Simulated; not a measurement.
# YMnO3 (P6_3/mmc): magnetic orders compared, part 2 of 2

Aim: compare the state of YMnO3 (P6_3/mmc) with parallel moments with one other state at the same geometry.

DFT PBE+U (U_eff = 3.9 eV on Mn 3d), scalar-relativistic, plane waves, PAW.

### 3 Antiferromagnetic, in the cell as typed

Contents of input.yaml:

```yaml
crystal:
  lattice:
    - [3.6239573861, 0.0, 0.0]
    - [-1.8119786931, 3.1384391586, 0.0]
    - [0.0, 0.0, 11.3545827138]
  atoms:
    - { symbol: "Y", position: [0.0, 0.0, 0.0] }
    - { symbol: "Y", position: [0.0, 0.0, 0.5] }
    - { symbol: Mn, position: [0.3333333333, 0.6666666667, 0.25], spin: 4.0 }
    - { symbol: Mn, position: [0.6666666667, 0.3333333333, 0.75], spin: -4.0 }
    - { symbol: O, position: [0.0, 0.0, 0.25] }
    - { symbol: O, position: [0.0, 0.0, 0.75] }
    - { symbol: O, position: [0.3333333333, 0.6666666667, 0.0834708307] }
    - { symbol: O, position: [0.6666666667, 0.3333333333, 0.5834708307] }
    - { symbol: O, position: [0.3333333333, 0.6666666667, 0.4165291693] }
    - { symbol: O, position: [0.6666666667, 0.3333333333, 0.9165291693] }
basis:
  ecutwfc: 420
  ecutrho_ratio: 4
kpoints:
  mp_grid: { grid: [8, 8, 2] }
hamiltonian:
  xc: pbe
  hubbard: { sites: [{ species: Mn, l: d, u_eff: 3.9 }] }
scf:
  occupations: { method: gaussian, width: 0.05 }
  lower_state_search: "off"
output:
  forces: true
  stress: true
  eigenvalues: true
  populations: true
  hubbard: { sites: [{ species: Mn, l: d }] }
magnetization:
  spin_polarized: true
checkpoint:
  read: start.run
  write: ck
  compress: false
  write_wavefunctions: false
  write_every: 100000
```

start.run holds the state that an earlier run reached from these same starting moments.

Launch:

```
$ dft run input.yaml --threads 4 --pin off --max-ram 10240MiB --backend cpu --events-out ev --progress --plain --runs-dir out
```

What it wrote:

```text
Warning: RAYON_NUM_THREADS=4 ignored (pool sized by the plan → 4); use --threads N
Y: projections on atomic orbitals take those of the free atom [Ar 3d10] 4s2 4p6 4d1 5s2, of charge +0.00 (hamiltonian.pseudopotentials.projection_atoms); the dataset's partial waves leave at most 3.7e-6 of an orbital's norm unspanned inside its sphere
Mn: projections on atomic orbitals take those of the free atom [Ne] 3s2 3p6 3d5 4s2, of charge +0.00 (hamiltonian.pseudopotentials.projection_atoms); the dataset's partial waves leave at most 9.0e-7 of an orbital's norm unspanned inside its sphere
O: projections on atomic orbitals take those of the free atom [He] 2s2 2p4, of charge +0.00 (hamiltonian.pseudopotentials.projection_atoms); the dataset's partial waves leave at most 1.9e-8 of an orbital's norm unspanned inside its sphere
Engine: dft, aarch64-unknown-linux-gnu
Pseudopotentials: kind: paw
Pseudopotential: Y, paw, valence charge 11, recommended cutoff 420 eV (normal), Y.paw
Pseudopotential: Mn, paw, valence charge 15, recommended cutoff 420 eV (normal), Mn.paw
Pseudopotential: O, paw, valence charge 6, recommended cutoff 420 eV (normal), O.paw
Functional definition: PBE
  parameter kappa = 0.804
  parameter beta = 0.06672455060314922
  exchange = pbe_x(kappa = kappa, mu = beta*pi^2/3)
  correlation = pbe_c(beta = beta)
Crystal: 10 atoms, lattice volume = 129.142 Å³
Basis set: ecut = 420 eV, 2485 PW (Γ), exchange–correlation on 50×50×160 points (8 copies of the dense FFT grid, shifted against one another)
Bands: 58, of which v1, the nominal top of the filled ones, is band 44 counted from 1 (43 counted from 0)
Symmetry: 12 space group operations
Space group: P-6m2 (ITA 187), of the structure as read, at distance tolerance 5.1e-5 Å
Magnetic group: BNS 194.267 (UNI 1497), of the structure as read, at distance tolerance 5.1e-5 Å
k-points: 20 of 128 (time reversal used)
Non-local potential: Y, projectors of the file, l = 0: 3, l = 1: 2, l = 2: 2, l = 3: 1
Non-local potential: Mn, projectors of the file, l = 0: 3, l = 1: 2, l = 2: 3, l = 3: 1
Non-local potential: O, projectors of the file, l = 0: 2, l = 1: 2, l = 2: 1
PAW form: soft (Blöchl's): semilocal exchange-correlation on the pseudo side does not see the compensation charge
PAW one-centre angular grid: Y, 590 points (default); XC on 64 Gauss nodes
PAW one-centre angular grid: Mn, 590 points (default); XC on 64 Gauss nodes
PAW one-centre angular grid: O, 110 points (default); XC on 64 Gauss nodes
Initial density: read from a saved state, or passed on in memory by an earlier SCF of this step, an earlier step, the calling program or the single point that the run made first
Stability of the state it starts from, as read at its close in the collinear treatment: not read negative (Ritz values of 1 − χ₀K, real part plus size of imaginary part, from 0.56 to 0.59, by its mixing steps under the symmetry group of the SCF that read it); its run was given moments
Starting moments: Σ|m| = 8 μB on 2 of 10 sites; this step starts from the density that it was given
Initial wavefunctions: pseudopotential atomic-orbital guess
Functional: x = pbe(κ = 0.804, μ = 0.2195149727645171), c = pbe(β = 0.06672455060314922)
iter 1 solved again at ethr=2.28e-7 eV; its pass at ethr=3.10e-3 eV (dr2=2.01e-4 eV) is discarded
SCF iter   1: F=—  HF=-18907.958024 eV  |F-HF|=—  |Δ(HF+E_count)|=         —  Δρ=3.12e-4 (↑3.12e-4 ↓3.11e-4)  dr2=1.38e-4  dr2_m=5.77e-5  M=-0.000 μB ∫|m|=8.695 μB  β_m=0.30  ethr=2.28e-7  ⟨swp⟩=3.0  Hψ=13947  notcnv=0
preconditioner: auto → Kerker (q_TF=auto, 2.559 Å⁻¹)  [metal: Δε(μ)=0.004 eV  Ē_g=13.675 eV  σ=0.050 eV  W_gap=0.05  n_scr=38 (ndim 8)  ℏωp=26.9 eV  f_vac=0.053  D(μ)=0.70/eV (n_scr^D=2)]
spin=Collinear: Kerker preconditioning applied to the charge; magnetization (m = ρ↑ − ρ↓) channel mixes plain (no charge-response kernel on spin).
SCF iter   2: F=—  HF=-18907.958047 eV  |F-HF|=—  |Δ(HF+E_count)|=   2.30e-5  Δρ=2.25e-4 (↑2.25e-4 ↓2.25e-4)  dr2=4.73e-5  dr2_m=3.55e-5  M=-0.000 μB ∫|m|=8.694 μB  β_m=0.64  ethr=1.57e-7  ⟨swp⟩=1.4  Hψ=2370  notcnv=0
SCF iter   3: F=—  HF=-18907.958096 eV  |F-HF|=—  |Δ(HF+E_count)|=   4.88e-5  Δρ=1.05e-4 (↑1.05e-4 ↓1.03e-4)  dr2=2.30e-5  dr2_m=7.71e-6  M=0.000 μB ∫|m|=8.689 μB  β_m=0.68  ethr=5.38e-8  ⟨swp⟩=2.0  Hψ=3808  notcnv=0
SCF iter   4: F=—  HF=-18907.958100 eV  |F-HF|=—  |Δ(HF+E_count)|=   4.35e-6  Δρ=3.48e-5 (↑3.41e-5 ↓3.48e-5)  dr2=1.77e-6  dr2_m=9.61e-7  M=-0.000 μB ∫|m|=8.687 μB  β_m=0.79  ethr=2.61e-8  ⟨swp⟩=2.0  Hψ=3904  notcnv=0
SCF iter   5: F=—  HF=-18907.958101 eV  |F-HF|=—  |Δ(HF+E_count)|=   9.29e-7  Δρ=2.35e-5 (↑2.35e-5 ↓2.29e-5)  dr2=1.08e-6  dr2_m=3.12e-7  M=0.000 μB ∫|m|=8.686 μB  β_m=0.75  ethr=2.01e-9  ⟨swp⟩=2.0  Hψ=4017  notcnv=0
SCF iter   6: F=—  HF=-18907.958101 eV  |F-HF|=—  |Δ(HF+E_count)|=   7.86e-8  Δρ=4.06e-6 (↑4.04e-6 ↓4.06e-6)  dr2=1.51e-7  dr2_m=3.83e-9  M=-0.000 μB ∫|m|=8.685 μB  β_m=0.82  ethr=1.23e-9  ⟨swp⟩=2.0  Hψ=3963  notcnv=0
SCF iter   7: F=-18907.958101 eV  HF=-18907.958101 eV  |F-HF|=2.69e-8  |Δ(HF+E_count)|=   9.03e-9  Δρ=1.90e-6 (↑1.90e-6 ↓1.82e-6)  dr2=4.14e-8  dr2_m=1.21e-9  M=0.000 μB ∫|m|=8.685 μB  ethr=1.14e-10  ⟨swp⟩=3.5  Hψ=6176  notcnv=0
SCF 1 converged in 7 iterations: F = -18907.958101 eV  dr2 = 4.14e-8
SCF converged after 7 iterations
Magnetization: 0.0000 μB (44.0000 up, 44.0000 down)
Absolute magnetization: 8.7073 μB (∫|ρ↑−ρ↓|, with the PAW one-centre terms)
Spin contamination: 4.2136 ħ² per cell (⟨S²⟩ above its minimum at these occupations)
Per-site moments (μB) at R_I (Å): [(5.351835664263661e-9, 0.9474909721047658), (5.351835387068873e-9, 0.9474909721047658), (3.381336484128896, 0.779983556169367), (-3.3813353416629135, 0.779983556169367), (-0.0466010479461848, 0.8630707686142919), (0.04660238273811143, 0.8630707686142919), (-0.020361042577584077, 0.7799835561693671), (0.020361037370814895, 0.779983556169367), (-0.02036104257758353, 0.779983556169367), (0.02036103737081454, 0.779983556169367)]
Free energy (F): -18907.958101 eV
Harris-Foulkes:  -18907.958101 eV  (|F-HF|=2.69e-8)
Internal energy: -18907.957221 eV  (E = F + TS)
E sigma→0 (E₀):  -18907.957661 eV
Entropy (-TS):   -0.000880 eV (-0.088 meV/atom)
Fermi energy:    9.709438 eV
--- Per-component energies (eV) ---
  E_band       = -816.636531
  E_kinetic    = 2257.288314
  E_local      = -7845.353574  (includes V_loc(G=0)·N_el)
  E_nonlocal   = 877.520547
  E_hartree    = 3038.988871
  E_xc         = -1016.885701
  E_vxc        = -1254.006285  (∫ρ·V_xc dr)
  E_hubbard    = 2.898353  (on-site DFT+U / exact-exchange correction)
  E_vhub       = -13.953614  (the Hubbard potential's part of the band-sum identity)
  E_paw        = -9200.010431  (= ΣΔE_a)
  E_vpaw       = -916.114551  (= ΣTr[D̂ρ^β])
  E_aug_tail   = 0.014479  (compensation charges beyond the density's cutoff)
  E_ewald      = -7022.418080
  E_smearing   = -0.000880  (= −TS)
  E_closure    = 0.000000  (closes the sum)
  Σ components = -18907.958101   (vs F -18907.958101, Δ=0.00e0)
--- Forces (eV/Å), atoms counted from 1 ---
  atom   1  Y     -0.00000000     0.00000000     0.00000768
  atom   2  Y      0.00000000    -0.00000000    -0.00000768
  atom   3  Mn     0.00000000     0.00000000     0.00000000
  atom   4  Mn     0.00000000    -0.00000000    -0.00000000
  atom   5  O      0.00000000    -0.00000000    -0.00000000
  atom   6  O     -0.00000000     0.00000000     0.00000000
  atom   7  O      0.00000000     0.00000000     0.00429746
  atom   8  O     -0.00000000     0.00000000     0.00430418
  atom   9  O      0.00000000     0.00000000    -0.00429746
  atom  10  O     -0.00000000     0.00000000    -0.00430418
  max |Σ_I F_I| component: 4.05e-17 eV/Å
--- Stress (GPa, compression-positive) ---
       -0.026127      -0.000000      -0.000000
        0.000000      -0.026127      -0.000000
       -0.000000      -0.000000       0.009349
  P = ⅓ Tr σ = -0.0143 GPa (-0.143 kbar)
--- Band table (eV; the first three rows and the last of 40) ---
  k-point 0 ↑: bands = ["-72.0041", "-67.6188", "-40.7808", "-40.6670", "-40.6670", "-36.8941", "-36.1720", "-36.1720", "-31.2905", "-31.2904", "-11.7895", "-11.7267", "-11.1216", "-11.1216", "-11.1216", "-11.1216", "-8.4356", "-7.9808", "-7.6663", "-7.3672", "-6.9123", "-6.8093", "3.7486", "3.7486", "4.1330", "4.3738", "4.3738", "5.0102", "5.5743", "5.6003", "5.6003", "6.0883", "6.0883", "6.2005", "6.4223", "6.4223", "7.6596", "7.8091", "7.8091", "8.1965", "8.1965", "8.4686", "9.2399", "9.7115", "9.7115", "12.0270", "13.2687", "13.2687", "13.7799", "14.5911", "14.5911", "14.6233", "14.6233", "14.7075", "14.7075", "15.6976", "15.9322", "16.1059"]
  k-point 1 ↑: bands = ["-72.0041", "-67.6188", "-40.7808", "-40.6670", "-40.6670", "-36.8942", "-36.1720", "-36.1720", "-31.2906", "-31.2904", "-11.7596", "-11.7578", "-11.1216", "-11.1216", "-11.1216", "-11.1216", "-8.2668", "-8.2569", "-7.4601", "-7.4499", "-6.8867", "-6.8504", "3.7486", "3.7486", "4.2458", "4.3755", "4.3755", "4.7523", "5.6028", "5.6028", "5.8447", "6.0054", "6.0054", "6.0358", "6.5625", "6.5625", "7.6348", "7.6348", "8.0224", "8.0981", "8.3163", "8.3163", "9.2519", "9.7074", "9.7074", "12.0476", "13.2630", "13.2630", "14.0719", "14.5895", "14.5895", "14.6369", "14.6369", "14.6943", "14.6943", "14.9810", "16.0579", "16.1846"]
  k-point 2 ↑: bands = ["-72.0040", "-67.6188", "-40.7807", "-40.6684", "-40.6674", "-36.8940", "-36.1740", "-36.1725", "-31.2823", "-31.2822", "-11.7417", "-11.6826", "-11.3447", "-11.3362", "-11.1420", "-11.1420", "-8.2208", "-7.7363", "-7.6468", "-7.3083", "-7.0099", "-6.9143", "3.7784", "3.8603", "4.1946", "4.2237", "4.3862", "5.1606", "5.2323", "5.6934", "5.8240", "5.9255", "6.1700", "6.4722", "6.4783", "6.6540", "7.4372", "7.4965", "7.7386", "8.1272", "8.2618", "8.4876", "8.6723", "9.5139", "10.1774", "12.3682", "13.2681", "13.3035", "14.0637", "14.3285", "14.4399", "14.4652", "14.6462", "14.8260", "14.9019", "15.6812", "15.8296", "16.2929"]
  k-point 19 ↓: bands = ["-72.0035", "-67.6182", "-40.7800", "-40.6750", "-40.6718", "-36.8930", "-36.1834", "-36.1785", "-31.2286", "-31.2282", "-12.0459", "-12.0439", "-11.7062", "-11.7052", "-11.3487", "-11.3482", "-7.4441", "-7.3947", "-7.3430", "-7.2894", "-6.9221", "-6.8980", "3.7312", "4.1800", "4.6267", "4.9226", "5.0789", "5.0981", "5.4851", "5.5850", "5.6618", "6.0700", "6.2579", "6.3324", "6.4423", "6.5267", "6.8584", "7.1727", "7.5451", "7.7098", "7.7557", "8.1504", "8.3239", "8.3556", "11.2240", "12.4413", "13.1947", "13.5796", "13.6798", "13.8281", "14.8123", "15.0673", "15.2442", "15.2501", "15.2708", "15.4129", "17.3378", "17.4462"]
Occupation matrices written to <dir>
--- Löwdin populations: 10 sites ---
  site symbol       q [e]    m [muB]
     0      Y      9.8691     0.0000
     1      Y      9.8691     0.0000
     2     Mn     13.5551     4.0108
     3     Mn     13.5551    -4.0108
     4      O      6.9158    -0.0126
     5      O      6.9157     0.0126
     6      O      6.7333    -0.0220
     7      O      6.7333     0.0220
     8      O      6.7333    -0.0220
     9      O      6.7333     0.0220
  spilling = 0.004396 (of n_electrons = 88.000000)
--- Occupation matrices: 2 shells (run DFT+U table (all-electron-ortho-atomic); ε = 1.38e-3) ---
  Mn2 d_3D: site group D3h (-6m2)
  Mn2 d_3D up     Tr n = 4.5264  λ = 0.564 0.984 0.984 0.998 0.998  [z2 1.00 A1'(1.00) | 2× x2-y2 0.50 E'(1.00) | 2× xz 0.50 E''(1.00)]
  Mn2 d_3D dn     Tr n = 0.5377  λ = 0.075 0.075 0.077 0.077 0.233  [2× x2-y2 0.50 E'(1.00) | 2× xz 0.50 E''(1.00) | z2 1.00 A1'(1.00)]
  Mn3 d_3D: site group D3h (-6m2)
  Mn3 d_3D up     Tr n = 0.5377  λ = 0.075 0.075 0.077 0.077 0.233  [2× x2-y2 0.50 E'(1.00) | 2× xz 0.50 E''(1.00) | z2 1.00 A1'(1.00)]
  Mn3 d_3D dn     Tr n = 4.5264  λ = 0.564 0.984 0.984 0.998 0.998  [z2 1.00 A1'(1.00) | 2× x2-y2 0.50 E'(1.00) | 2× xz 0.50 E''(1.00)]
  Tr n, λ and their labels are of the run-group-symmetrised matrices; stabiliser: 24 of 48 elements of G0×{1,Θ} (closed), max defect 5.9e-7 at τ = 2.9e-4
```

Run time: 9.7 s. Hardware: 4 threads of Arm Neoverse V1, shared host; peak memory 0.66 GiB.

Result: volume 12.914 Å³/atom, pressure -0.01 GPa, a metal on this mesh, moments in the atoms' spheres Mn 3.38, -3.38 μB.

In this order, neighbours among magnetic atoms: 6 of 6 parallel, 6 of 12 parallel (shell by shell, nearest first).

### 4 Comparison

```tsv
order	above the lowest (meV/atom)	largest moment (μB)	pressure (GPa)	gap on the mesh (eV)	order kept
ferromagnetic	0.0	3.38	0.0	0.00	yes
antiferromagnetic, in the cell as typed	0.1	3.38	0.0	0.00	yes
```

The first row is the run of the earlier session that started with parallel moments (-1890.7959 eV/atom).

### 5 Results

This closing draws on all 2 parts.

| quantity | value |
| --- | --- |
| orders tried | 2 |
| lowest | ferromagnetic |
| largest moment there | 3.38 μB |
| next above it | antiferromagnetic, in the cell as typed, 0.1 meV/atom |

**Reading.** Of the orders that kept their pattern, the lowest is: ferromagnetic. The next lies 0.1 meV/atom higher, too close to settle here. Only these orders were tried, at zero temperature; the one found in experiment may not be among them. With a Hubbard U or exact exchange the result depends on the state in which the open shell ends, and a lower one can't be excluded.
